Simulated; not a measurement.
What does this script print? It uses an electronic-structure code, Python API.

`relax.py`
```python
"""Ionic relaxation of ScPt3."""

import dft as az
from ase import Atoms
from ase.io import write
import numpy as np


def main() -> None:
    lattice = az.Lattice.of(
        (3.958, 0.0, 0.0),
        (0.0, 3.958, 0.0),
        (0.0, 0.0, 3.958),
    )
    sites = [
        ("Sc", (0.0, 0.0, 0.0)),
        ("Pt", (0.0, 0.5, 0.5)),
        ("Pt", (0.5, 0.0, 0.5)),
        ("Pt", (0.5, 0.5, 0.0)),
    ]
    structure = az.Crystal(lattice=lattice)
    for symbol, position in sites:
        structure = structure.atom(symbol, position)
    # push one atom off its site

    model = (
        structure.move(0, to=(0.02527, 0.0, 0.0)).calculation()
        .functional(exchange="pbesol", correlation="lyp")
        .basis(260)
        .kpoints(4, shift=0.5)
        .occupations("Gaussian", width=0.05)
        .scf(lower_state_search="standard")
        .relax(force_tolerance=0.01, density_extrapolation="second_order")
    )
    steps = []


    def collect(event):
        if event["event"] == "relax_step":
            steps.append(event["data"])


    done = model.session().plan().execute(on_event=collect)
    report = done.report
    print("step   energy (eV)     max comp. (eV/A)  SCF")
    for s in steps:
        print(f"{s['step']:4d} {s['lagrangian_ev']:15.5f} {s['allowed_force_max_ev_ang']:12.4f} {s['n_scf']:5d}")

    first, last = steps[0], steps[-1]
    symbols = [site.symbol for site in done.lattice.sites]
    print(f"energy gained {first['lagrangian_ev'] - last['lagrangian_ev']:.4f} eV in {len(steps) - 1} steps")

    print("atom   start x y z (A)              end x y z (A)")
    for symbol, a, b in zip(symbols, first["positions_ang"], last["positions_ang"]):
        print(f"{symbol:3s}", " ".join(f"{v:8.4f}" for v in a), "  ", " ".join(f"{v:8.4f}" for v in b))

    relaxed = Atoms(symbols, positions=[site.position_ang for site in done.lattice.sites], cell=done.lattice.cell_ang, pbc=True)
    write("relaxed.vasp", relaxed, format="vasp")

    for key in ("converged", "n_iterations", "n_electrons", "n_kpoints", "n_pw", "n_symmetry_ops", "free_energy_ev", "fermi_energy_ev"):
        print(f"{key:18s} {report[key]}")


if __name__ == "__main__":
    main()
```

Output of `python relax.py`:
```text
DeckWarning: basis.ecutwfc = 260 eV is below the records' recommended 420 eV, and the density's cutoff is lower with it unless basis.ecutrho_ratio is high enough to keep the records' density cutoff: compare with a run at a higher cutoff
--- The result so far, ahead of a search for a lower minimum behind the relaxation; the run's own can be another ---
--- Relaxed structure (4 steps of the walk, 4 accepted, 0 SCFs on fresh bases) ---
  F+E_penalty+E_count = -39171.82464850 eV   max|allowed force component| = 7.377e-3 eV/Å
  atoms:
    - { symbol: Sc, position: [0.0062365186632975175, -2.2048686358020877e-35, 0.0] }
    - { symbol: Pt, position: [0.006418340067182563, 0.5, 0.5] }
    - { symbol: Pt, position: [0.5063075706347601, 1.7486889180499316e-35, 0.5] }
    - { symbol: Pt, position: [0.5063075706347601, 0.5, 0.0] }
step   energy (eV)     max comp. (eV/A)  SCF
   1    -39171.77948       0.9018     7
   2    -39171.81646       0.3634     6
   3    -39171.82465       0.0074     6
   4    -39171.82465       0.0074     6
   4    -39171.82465       0.0074     6
energy gained 0.0452 eV in 4 steps
atom   start x y z (A)              end x y z (A)
Sc    0.1000   0.0000   0.0000      0.0247  -0.0000   0.0000
Pt    0.0000   1.9790   1.9790      0.0254   1.9790   1.9790
Pt    1.9790   0.0000   1.9790      2.0040   0.0000   1.9790
Pt    1.9790   1.9790   0.0000      2.0040   1.9790   0.0000
converged          True
n_iterations       6
n_electrons        65.0
n_kpoints          6
n_pw               619
n_symmetry_ops     8
free_energy_ev     -39171.8246485025
fermi_energy_ev    21.286665325027975
```
(Warnings from the package without file and line.)

File `relaxed.vasp` afterwards:
```text
Sc Pt
 1.0000000000000000
     3.9580000000000002    0.0000000000000000    0.0000000000000000
     0.0000000000000000    3.9580000000000002    0.0000000000000000
     0.0000000000000000    0.0000000000000000    3.9580000000000002
 Sc  Pt
   1   3
Cartesian
  0.0246841408693316 -0.0000000000000000  0.0000000000000000
  0.0254037899859086  1.9790000000000001  1.9790000000000001
  2.0039653645723803  0.0000000000000000  1.9790000000000001
  2.0039653645723803  1.9790000000000001  0.0000000000000000
```

Caveats:
- These settings explore the input space; cutoff and mesh may be short of convergence.
- The cutoff lies under the one recommended for these potentials.
- For a metal this k-point mesh is coarse: on a finer one energies can move by several to tens of meV an atom and pressures by half a GPa or more, differences at one mesh by less.
- The zero of the levels is a convention of the potentials, so an absolute Fermi energy is no work function.
- Energies along a relaxation are free energies. 
- Spin-orbit coupling, which matters for elements this heavy, is left out.
- The structure is a deposited one; some such entries were measured under pressure or heat, so a shift against it needn't be the functional's error alone.
- The whole script took 4 s on 1 thread of Arm Neoverse V2, with other jobs on the host, peak memory 0.41 GiB.

(Lines on the test bed's own set-up are left out of the output.)
